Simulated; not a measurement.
Runs of the program on Cu3O2. It takes space group I4/mmm (No. 139, tetragonal). Conventional cell: a = 4.046 Å, b = 4.046 Å, c = 7.347 Å, α = 90.00°, β = 90.00°, γ = 90.00°. Cu (site symmetry 4/mmm) has 4 O at 2.02 Å as nearest neighbours. Around Cu (site symmetry -4m2) lie 2 O at 1.84 Å. O (site symmetry mmm) is surrounded by 4 Cu at 1.84 to 2.02 Å. The cell comes from a database or a generator and needn't be the stable form of this composition.

| level | U | hubbard projectors | double counting | gap on the mesh (eV) | pressure (GPa) |
| --- | --- | --- | --- | --- | --- |
| PBE+U | Cu d U = 3 eV | ortho-atomic (the default) | fll (the default) | none | (b) |
| PBE+U | Cu d U = 4 eV | ortho-atomic (the default) | fll (the default) | none | (a) |
| PBE+U | Cu d U = 2 eV | ortho-atomic (the default) | fll (the default) | none | 1.8 |
| PBE+U | Cu d U = 8 eV | ortho-atomic (the default) | fll (the default) | none | 6.3 |
| PBE+U | Cu d U = 1 eV | ortho-atomic (the default) | fll (the default) | none | 1.2 |
| PBE+U | Cu d U = 5 eV | ortho-atomic (the default) | fll (the default) | none | 3.8 |
| PBE+U | Cu d U = 6 eV | ortho-atomic (the default) | fll (the default) | none | (c) |
| PBE | - | - | - | none | 0.7 |

Alike in all rows: task projected density of states; potentials or basis built-in PAW; no spin polarisation; cell as given; k mesh 9 × 9 × 9; cutoff (eV) 420; smearing fermi-dirac 0.05 eV.

Task: Fill in the values left out.

Result: (a) 3.0; (b) 2.4; (c) 4.5.

Caveats: an odd number of electrons without spin polarisation forces a metal; a magnetic or distorted state may lie lower; the run has no spin polarisation; the density of states is complete only up to the lowest level of the last band computed; U without spin polarisation on a metal has little footing (some runs); semilocal functionals often make such compounds metallic where correlation or magnetic order opens a gap, which also shifts bond lengths (some runs).

A gap of «none» marks a metal or a gap under the smearing width.

Timing: 8 timed runs behind this (inputs of 5 atoms) needed 19 to 24 s of wall time each (median 23 s), on 2 threads of Arm Neoverse V2. Launch command: `dft run input.yaml --threads 2 --pin off --max-ram 5632MiB --backend cpu --events-out ev --progress --plain --runs-dir out`. The hosts were shared with other jobs. The program was a development build.
